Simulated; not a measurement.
# GaLi (singlet): correlated methods under varied settings at distance Ga1–Li2 = 5.378 Å

What do other methods and options give for GaLi (singlet) at this geometry, and how long do they take?

Computed with an electronic-structure code, Gaussian basis. Level: the settings change from run to run.

42 further runs of the same task are left out: 18 for a known fault of the program, 2 for a mislabelled method, 15 that didn't finish, 7 set aside as unsound or not needed.

### 1 The system

The geometry derives from a PBE0/def2-TZVP stationary point (not a proven minimum). One bond is set to the value named and the two fragments are kept rigid. No spin-orbit coupling is included. The filled d shell of Ga may be among the frozen orbitals whatever the setting's name suggests; the logs give the count.

2 atoms, charge 0, spin multiplicity 1.

Atoms are counted from 1 here; the program's logs count them from 0.

No contacts short enough for the rule that draws bonds.

### 2 CCSD on UHF/cc-pVTZ

in.yaml reads:

```yaml
crystal:
  periodic: [false, false, false]
  atoms:
    - {symbol: Ga, position_ang: [0.000000, 0.000000, 0.000000]}
    - {symbol: Li, position_ang: [0.000000, 0.000000, 5.378000]}
basis:
  gaussian: {orbitals: cc-pVTZ}
magnetization: {spin_polarized: true, initial_magnetization: 0}
hamiltonian: {pseudopotentials: {relativity: scalar}}
correlation: {method: ccsd, electrons: outside_noble_gas}
output: {forces: true}
```

Started as:

```sh
$ dft run in.yaml --threads 1 --pin off --events-out ev --progress --plain --max-ram 2393MiB
```

The program printed, shortened:

```text
Functional definition: HF
  name "HF"
  cite "Fock, Z. Phys. 61, 126 (1930) doi:10.1007/BF01340294"
  parent pbe
[...]
451 factors; integrals over basis functions are off by at most 9.7e-4 eV
[...]
mean field -52946.12907281 eV, -1945.7343552507 hartree, gradient 2.4e-6 eV, S^2 0.990981; 21 other end points of the search recorded, 0 dependent functions left out
determinant -52946.12907281 eV, -1945.7343552507 hartree, with singles and doubles -52947.46300908 eV, -1945.7833765043 hartree
determinant -52946.11069235 eV, -1945.7336797812 hartree, with singles and doubles -52947.43187548 eV, -1945.7822323655 hartree
determinant -52944.33681635 eV, -1945.6684910406 hartree, with singles and doubles -52945.66966624 eV, -1945.7174723706 hartree
determinant -52944.31368412 eV, -1945.6676409466 hartree, with singles and doubles -52945.68991276 eV, -1945.7182164164 hartree
determinant -52944.26622080 eV, -1945.6658967018 hartree, with singles and doubles -52945.58471878 eV, -1945.7143506091 hartree
determinant -52944.25182384 eV, -1945.6653676234 hartree, with singles and doubles -52945.66838441 eV, -1945.7174252642 hartree
determinant -52944.24203417 eV, -1945.6650078597 hartree, with singles and doubles -52945.56277125 eV, -1945.7135440522 hartree
determinant -52943.87584702 eV, -1945.6515507301 hartree, with singles and doubles -52946.39029732 eV, -1945.7439550740 hartree
[...]
determinant -52944.26622080 eV, -1945.6658967018 hartree, with singles and doubles -52945.54638557 eV, -1945.7129418893 hartree
determinant -52944.25182384 eV, -1945.6653676234 hartree, with singles and doubles -52945.63083171 eV, -1945.7160452278 hartree
determinant -52944.24203417 eV, -1945.6650078597 hartree, with singles and doubles -52945.52478149 eV, -1945.7121479542 hartree
determinant -52943.87584702 eV, -1945.6515507301 hartree, with singles and doubles -52945.86252898 eV, -1945.7245599453 hartree
determinant -52946.12907281 eV, -1945.7343552507 hartree, with singles and doubles -52947.42523161 eV, -1945.7819882077 hartree
determinant -52946.11069235 eV, -1945.7336797812 hartree, with singles and doubles -52947.39263364 eV, -1945.7807902545 hartree
determinant -52944.71690402 eV, -1945.6824590045 hartree, with singles and doubles -52947.30527333 eV, -1945.7775798222 hartree
15 core orbitals not correlated: weight in the atoms' cores, before any rotation towards them, 1.000 or more for the frozen orbitals, at most 0.000 for the correlated occupied ones
reference -52946.12907281 eV, -1945.7343552507 hartree; 2, 2 occupied and 56, 56 virtual orbitals, 451 factors
second order -0.92924070 eV of doubles, -0.00000000 eV of singles
cycle   1  -1.29615638 eV  change    2.4e-6 eV  update   3.8e-6
[...]
cycle  20  -1.29615544 eV  change   -1.3e-9 eV  update   1.1e-8
[...]
Total energy: -52947.42522825 eV, -1945.7819880843 hartree
Relativity: scalar
Atom 0 at     0.000000     0.000000     0.000000 Å, force     0.000000     0.000000     0.083783 eV/Å
Atom 1 at     0.000000     0.000000     5.378000 Å, force     0.000000    -0.000000    -0.083783 eV/Å
Dipole moment:     0.000000    -0.000000    -0.125132 e Å
```

Wall time 28 s (1 thread of Arm Neoverse V2, shared host).

From the report: ⟨S²⟩ of the determinant 0.991 (pure singlet: 0.00); correlation -1.2962 eV; T1 0.019; largest double amplitude 0.07. The determinant is far from a pure spin state, so its energy mixes those of several spin states (harmless only where they are near-degenerate, as at dissociation).

### 3 MP2 on UHF/def2-SVP

in.yaml reads:

```yaml
crystal:
  periodic: [false, false, false]
  atoms:
    - {symbol: Ga, position_ang: [0.000000, 0.000000, 0.000000]}
    - {symbol: Li, position_ang: [0.000000, 0.000000, 5.378000]}
basis:
  gaussian: {orbitals: def2-SVP}
magnetization: {spin_polarized: true, initial_magnetization: 0}
correlation: {method: mp2, electrons: valence}
```

Same command.

The program printed, shortened:

```text
Functional definition: HF
  name "HF"
  cite "Fock, Z. Phys. 61, 126 (1930) doi:10.1007/BF01340294"
  parent pbe
[...]
448 factors; integrals over basis functions are off by at most 1.8e-4 eV
[...]
mean field -52528.85965428 eV, -1930.3999869550 hartree, gradient 3.1e-6 eV, S^2 0.985668; 18 other end points of the search recorded, 0 dependent functions left out
9 core orbitals not correlated: weight in the atoms' cores, before any rotation towards them, 1.000 or more for the frozen orbitals, at most 0.000 for the correlated occupied ones
reference -52528.85965428 eV, -1930.3999869550 hartree; 8, 8 occupied and 24, 24 virtual orbitals, 448 factors
second order -4.79718556 eV of doubles, -0.00000000 eV of singles
Total energy: -52533.65683984 eV, -1930.5762802727 hartree
```

Wall time 2.8 s (1 thread of Arm Neoverse V2, shared host).

From the report: ⟨S²⟩ of the determinant 0.986 (pure singlet: 0.00). The determinant is far from a pure spin state, so its energy mixes those of several spin states (harmless only where they are near-degenerate, as at dissociation).

### 4 CCSD on RHF/6-31G*

in.yaml reads:

```yaml
crystal:
  periodic: [false, false, false]
  atoms:
    - {symbol: Ga, position_ang: [0.000000, 0.000000, 0.000000]}
    - {symbol: Li, position_ang: [0.000000, 0.000000, 5.378000]}
basis:
  gaussian: {orbitals: "6-31G*"}
magnetization: {spin_polarized: false}
hamiltonian: {pseudopotentials: {relativity: scalar}}
correlation: {method: ccsd, electrons: outside_noble_gas, diis_vectors: 2}
scf: {lower_state_search: full}
output: {forces: true}
```

Launched as before.

The program printed, shortened:

```text
Functional definition: HF
  name "HF"
  cite "Fock, Z. Phys. 61, 126 (1930) doi:10.1007/BF01340294"
  parent pbe
[...]
451 factors; integrals over basis functions are off by at most 3.2e-4 eV
[...]
mean field -52941.59432578 eV, -1945.5677063709 hartree, gradient 1.3e-6 eV, S^2 0.000000; 8 other end points of the search recorded, 0 dependent functions left out; unrestricted orbitals would lower it
[...]
determinant -52941.59432578 eV, -1945.5677063709 hartree, with singles and doubles -52944.11744765 eV, -1945.6604293894 hartree
determinant -52940.12275950 eV, -1945.5136273077 hartree, with singles and doubles -52943.29741536 eV, -1945.6302937586 hartree
determinant -52939.99987310 eV, -1945.5091113156 hartree, with singles and doubles -52942.94585998 eV, -1945.6173743365 hartree
determinant -52939.56086247 eV, -1945.4929779726 hartree, with singles and doubles -52941.84630606 eV, -1945.5769664755 hartree
[...]
unrestricted determinant -52943.04812058 eV, -1945.6211323442 hartree, S^2 0.9872
15 core orbitals not correlated: weight in the atoms' cores, before any rotation towards them, 1.000 or more for the frozen orbitals, at most 0.000 for the correlated occupied ones
reference -52941.59432578 eV, -1945.5677063709 hartree; 2, 2 occupied and 33, 33 virtual orbitals, 451 factors
second order -1.54925929 eV of doubles, -0.00000000 eV of singles
cycle   1  -1.77996546 eV  change   -4.8e-1 eV  update   1.4e-1
[...]
cycle  26  -2.49886603 eV  change    1.7e-7 eV  update   1.6e-7
WARN: the results are in doubt because among natural orbitals full CI differs from the method by -0.122 eV
[...]
Total energy: -52944.09319181 eV, -1945.6595380038 hartree
Relativity: scalar
Atom 0 at     0.000000     0.000000     0.000000 Å, force     0.000000    -0.000000     0.143026 eV/Å
Atom 1 at     0.000000     0.000000     5.378000 Å, force    -0.000000     0.000000    -0.143026 eV/Å
Dipole moment:     0.000000    -0.000000    -0.047537 e Å
In doubt: among natural orbitals full CI differs from the method by -0.122 eV
```

It took 5.5 s on 1 thread of Arm Neoverse V2, shared host.

From the report: correlation -2.4989 eV; T1 0.076; largest double amplitude 0.61. Mind the lines of doubt at the end of the log.

### 5 CASCI(4,7)/def2-mTZVP

in.yaml reads:

```yaml
crystal:
  periodic: [false, false, false]
  atoms:
    - {symbol: Ga, position_ang: [0.000000, 0.000000, 0.000000]}
    - {symbol: Li, position_ang: [0.000000, 0.000000, 5.378000]}
basis:
  gaussian: {orbitals: def2-mTZVP}
correlation: {active_space: {window: {electrons: 4, orbitals: 7}, fixed_orbitals: true, states: [{multiplicity: 1, weights: [0.5, 1, 1, 1]}], root: 0}}
```

Same command.

The program printed, shortened:

```text
Functional definition: HF
  name "HF"
  cite "Fock, Z. Phys. 61, 126 (1930) doi:10.1007/BF01340294"
  parent pbe
[...]
622 factors; integrals over basis functions are off by at most 2.0e-7 eV
[...]
mean field -52534.35988924 eV, -1930.6021168615 hartree, gradient 4.7e-6 eV, S^2 0.000000; 6 other end points of the search recorded, 0 dependent functions left out
reference -52534.35988924 eV, -1930.6021168615 hartree; 17, 17 occupied and 27, 27 virtual orbitals, 622 factors
state -52535.93028073 eV, -1930.6598276842 hartree
state -52535.85987107 eV, -1930.6572401770 hartree
state -52535.85563235 eV, -1930.6570844069 hartree
state -52532.68252422 eV, -1930.5404748340 hartree
WARN: the results are in doubt because the space or a class takes a part of the degenerate orbitals at 4.4969 eV
Total energy: -52535.93028073 eV, -1930.6598276842 hartree
In doubt: the space or a class takes a part of the degenerate orbitals at 4.4969 eV
```

Wall time 0.66 s (1 thread of Arm Neoverse V2, shared host).

From the report: 133 determinants; active occupations (of the averaged states) 1.96, 1.22, 0.31, 0.30, 0.18, 0.02, 0.02. Mind the lines of doubt at the end of the log.

### 6 CASCI(4,4)/6-31G

in.yaml reads:

```yaml
crystal:
  periodic: [false, false, false]
  atoms:
    - {symbol: Ga, position_ang: [0.000000, 0.000000, 0.000000]}
    - {symbol: Li, position_ang: [0.000000, 0.000000, 5.378000]}
basis:
  gaussian: {orbitals: 6-31G}
hamiltonian: {pseudopotentials: {relativity: none}}
correlation: {active_space: {window: {electrons: 4, orbitals: 4}, fixed_orbitals: true}}
```

Same command.

The program printed, shortened:

```text
Functional definition: HF
  name "HF"
  cite "Fock, Z. Phys. 61, 126 (1930) doi:10.1007/BF01340294"
  parent pbe
[...]
376 factors; integrals over basis functions are off by at most 4.6e-4 eV
[...]
mean field -52525.53519436 eV, -1930.2778153064 hartree, gradient 2.4e-6 eV, S^2 0.000000; 6 other end points of the search recorded, 0 dependent functions left out
reference -52525.53519436 eV, -1930.2778153064 hartree; 17, 17 occupied and 21, 21 virtual orbitals, 376 factors
state -52526.64343329 eV, -1930.3185423358 hartree
WARN: the results are in doubt because the space or a class takes a part of the degenerate orbitals at 0.5277 eV
Total energy: -52526.64343329 eV, -1930.3185423358 hartree
In doubt: the space or a class takes a part of the degenerate orbitals at 0.5277 eV
```

Wall time 0.51 s (1 thread of Arm Neoverse V2, shared host).

From the report: 18 determinants; active occupations 1.99, 1.46, 0.54, 0.01. The program marks this result as in doubt; its last lines say why.

### 7 CCSD(T) on RHF/aug-cc-pVTZ

in.yaml reads:

```yaml
crystal:
  periodic: [false, false, false]
  atoms:
    - {symbol: Ga, position_ang: [0.000000, 0.000000, 0.000000]}
    - {symbol: Li, position_ang: [0.000000, 0.000000, 5.378000]}
basis:
  gaussian: {orbitals: aug-cc-pVTZ}
magnetization: {spin_polarized: false}
hamiltonian: {pseudopotentials: {relativity: none}}
correlation: {method: ccsd_t, electrons: outside_noble_gas, diis_vectors: 2}
scf: {lower_state_search: off}
output: {forces: true}
```

Same command.

The program printed, shortened:

```text
Functional definition: HF
  name "HF"
  cite "Fock, Z. Phys. 61, 126 (1930) doi:10.1007/BF01340294"
  parent pbe
[...]
605 factors; integrals over basis functions are off by at most 1.2e-3 eV
[...]
mean field -52535.51909305 eV, -1930.6447168156 hartree, gradient 1.4e-6 eV, S^2 0.000000; 0 other end points of the search recorded, 0 dependent functions left out; unrestricted orbitals would lower it
15 core orbitals not correlated: weight in the atoms' cores, before any rotation towards them, 1.000 or more for the frozen orbitals, at most 0.000 for the correlated occupied ones
reference -52535.51909305 eV, -1930.6447168156 hartree; 2, 2 occupied and 88, 88 virtual orbitals, 605 factors
second order -1.74092143 eV of doubles, -0.00000000 eV of singles
cycle   1  -1.98811829 eV  change   -4.0e-1 eV  update   1.4e-1
[...]
cycle  26  -2.55682137 eV  change    2.4e-7 eV  update   1.5e-7
perturbative correction -0.19950257 eV, -0.0073315842 hartree
WARN: these amplitudes may be one of several solutions (largest doubles amplitude 0.51, level shift 0.83 eV)
[...]
Total energy: -52538.27541699 eV, -1930.7460098522 hartree
Atom 0 at     0.000000     0.000000     0.000000 Å, force    -0.000000     0.000000     0.085370 eV/Å
Atom 1 at     0.000000     0.000000     5.378000 Å, force    -0.000000     0.000000    -0.085370 eV/Å
Dipole moment:    -0.000000    -0.000000    -0.161684 e Å
Checks for a lower state left out: starts, cluster_reference, orbital_swaps, neighbouring_geometries, increment
```

Wall time 12 s (1 thread of Arm Neoverse V2, shared host); peak memory 0.51 GiB.

From the report: correlation -2.7563 eV; T1 0.082; largest double amplitude 0.51. The report flags that the cluster equations may have other roots.

### 8 CASCI(2,3)/6-31G*

in.yaml reads:

```yaml
crystal:
  periodic: [false, false, false]
  atoms:
    - {symbol: Ga, position_ang: [0.000000, 0.000000, 0.000000]}
    - {symbol: Li, position_ang: [0.000000, 0.000000, 5.378000]}
basis:
  gaussian: {orbitals: "6-31G*"}
correlation: {active_space: {window: {electrons: 2, orbitals: 3}, fixed_orbitals: true}}
```

Launched as before.

The program printed, shortened:

```text
Functional definition: HF
  name "HF"
  cite "Fock, Z. Phys. 61, 126 (1930) doi:10.1007/BF01340294"
  parent pbe
[...]
452 factors; integrals over basis functions are off by at most 3.2e-4 eV
[...]
mean field -52526.78802303 eV, -1930.3238559108 hartree, gradient 1.6e-6 eV, S^2 0.000000; 5 other end points of the search recorded, 0 dependent functions left out
reference -52526.78802303 eV, -1930.3238559108 hartree; 17, 17 occupied and 33, 33 virtual orbitals, 452 factors
state -52527.79950041 eV, -1930.3610270187 hartree
WARN: the results are in doubt because the space or a class takes a part of the degenerate orbitals at 0.5354 eV
Total energy: -52527.79950041 eV, -1930.3610270187 hartree
In doubt: the space or a class takes a part of the degenerate orbitals at 0.5354 eV
```

Run time: 0.66 s. Hardware: 1 thread of Arm Neoverse V2, shared host.

From the report: 5 determinants; active occupations 1.45, 0.55, 0.00. The program marks this result as in doubt; its last lines say why.

### 9 FCI/pcseg-2

in.yaml reads:

```yaml
crystal:
  periodic: [false, false, false]
  atoms:
    - {symbol: Ga, position_ang: [0.000000, 0.000000, 0.000000]}
    - {symbol: Li, position_ang: [0.000000, 0.000000, 5.378000]}
basis:
  gaussian: {orbitals: pcseg-2}
correlation: {method: fci, electrons: outside_noble_gas}
scf: {lower_state_search: full}
```

Launched as before.

The program printed, shortened:

```text
Functional definition: HF
  name "HF"
  cite "Fock, Z. Phys. 61, 126 (1930) doi:10.1007/BF01340294"
  parent pbe
[...]
685 factors; integrals over basis functions are off by at most 1.5e-7 eV
[...]
mean field -52534.64913113 eV, -1930.6127463051 hartree, gradient 1.9e-6 eV, S^2 0.000000; 6 other end points of the search recorded, 0 dependent functions left out; unrestricted orbitals would lower it
[...]
unrestricted determinant -52536.03820254 eV, -1930.6637937375 hartree, S^2 0.9908
15 core orbitals not correlated: weight in the atoms' cores, before any rotation towards them, 1.000 or more for the frozen orbitals, at most 0.000 for the correlated occupied ones
reference -52534.64913113 eV, -1930.6127463051 hartree; 2, 2 occupied and 41, 41 virtual orbitals, 685 factors
state -52537.39485221 eV, -1930.7136496934 hartree
Total energy: -52537.39485221 eV, -1930.7136496934 hartree
```

Wall time 3.5 s (1 thread of Arm Neoverse V2, shared host).

From the report: 208,065 determinants, symmetry A1.

### 10 CCSD on UHF/def2-mTZVP

in.yaml reads:

```yaml
crystal:
  periodic: [false, false, false]
  atoms:
    - {symbol: Ga, position_ang: [0.000000, 0.000000, 0.000000]}
    - {symbol: Li, position_ang: [0.000000, 0.000000, 5.378000]}
basis:
  gaussian: {orbitals: def2-mTZVP}
magnetization: {spin_polarized: true, initial_magnetization: 0}
correlation: {method: ccsd, electrons: outside_noble_gas}
scf: {lower_state_search: light}
```

The command is unchanged.

The program printed, shortened:

```text
Functional definition: HF
  name "HF"
  cite "Fock, Z. Phys. 61, 126 (1930) doi:10.1007/BF01340294"
  parent pbe
[...]
430 factors; integrals over basis functions are off by at most 2.9e-4 eV
[...]
mean field -52535.81357510 eV, -1930.6555388314 hartree, gradient 1.8e-6 eV, S^2 0.986921; 22 other end points of the search recorded, 0 dependent functions left out
determinant -52535.81357510 eV, -1930.6555388314 hartree, with singles and doubles -52537.04634587 eV, -1930.7008423218 hartree
determinant -52535.79584708 eV, -1930.6548873386 hartree, with singles and doubles -52537.02538398 eV, -1930.7000719865 hartree
determinant -52533.76159835 eV, -1930.5801300767 hartree, with singles and doubles -52536.25471519 eV, -1930.6717504309 hartree
determinant -52532.89828238 eV, -1930.5484038000 hartree, with singles and doubles -52534.26108877 eV, -1930.5984860112 hartree
[...]
determinant -52535.81357510 eV, -1930.6555388314 hartree, with singles and doubles -52537.03842991 eV, -1930.7005514156 hartree
determinant -52535.79584708 eV, -1930.6548873386 hartree, with singles and doubles -52537.01604845 eV, -1930.6997289122 hartree
determinant -52534.35991302 eV, -1930.6021177353 hartree, with singles and doubles -52536.95096430 eV, -1930.6973371136 hartree
determinant -52532.92244835 eV, -1930.5492918832 hartree, with singles and doubles -52536.07789514 eV, -1930.6652524137 hartree
15 core orbitals not correlated: weight in the atoms' cores, before any rotation towards them, 1.000 or more for the frozen orbitals, at most 0.000 for the correlated occupied ones
reference -52535.81357510 eV, -1930.6555388314 hartree; 2, 2 occupied and 27, 27 virtual orbitals, 430 factors
second order -0.84087183 eV of doubles, -0.00000000 eV of singles
cycle   1  -1.22485671 eV  change   -1.9e-6 eV  update   4.3e-6
Total energy: -52537.03843181 eV, -1930.7005514853 hartree
```

It took 10 s on 1 thread of Arm Neoverse V2, shared host.

From the report: ⟨S²⟩ of the determinant 0.987 (pure singlet: 0.00); correlation -1.2249 eV; T1 0.013; largest double amplitude 0.10. The determinant is far from a pure spin state, so its energy mixes those of several spin states (harmless only where they are near-degenerate, as at dissociation).

### 11 All runs side by side

 † marks a result that the program doubts.

| level | correlated | functions | energy (eV) | time |
| --- | --- | --- | --- | --- |
| CCSD on UHF/cc-pVTZ (relativity set) | outside noble gas | 73 | -52947.4252 | 28 s |
| MP2 on UHF/def2-SVP | valence | 41 | -52533.6568 | 2.8 s |
| CCSD on RHF/6-31G* (relativity set) † | outside noble gas | 50 | -52944.0932 | 5.5 s |
| CASCI(4,7)/def2-mTZVP (lowest root of an average) † |  | 44 | -52535.9303 | 0.66 s |
| CASCI(4,4)/6-31G † |  | 38 | -52526.6434 | 0.51 s |
| CCSD(T) on RHF/aug-cc-pVTZ † | outside noble gas | 105 | -52538.2754 | 12 s |
| CASCI(2,3)/6-31G* † |  | 50 | -52527.7995 | 0.66 s |
| FCI/pcseg-2 | outside noble gas | 58 | -52537.3949 | 3.5 s |
| CCSD on UHF/def2-mTZVP | outside noble gas | 44 | -52537.0384 | 10 s |

### 12 What came out

| quantity | value |
| --- | --- |
| runs | 9 |
| quickest | CASCI(4,4)/6-31G †, 0.51 s |
| slowest | CCSD on UHF/cc-pVTZ (relativity set), 28 s |

**Reading.** Total energies in different bases, with other cores or another treatment of relativity can't be set against each other. CCSD on UHF/cc-pVTZ (relativity set) took 54 times as long as CASCI(4,4)/6-31G †; the jobs differ in more than the method.
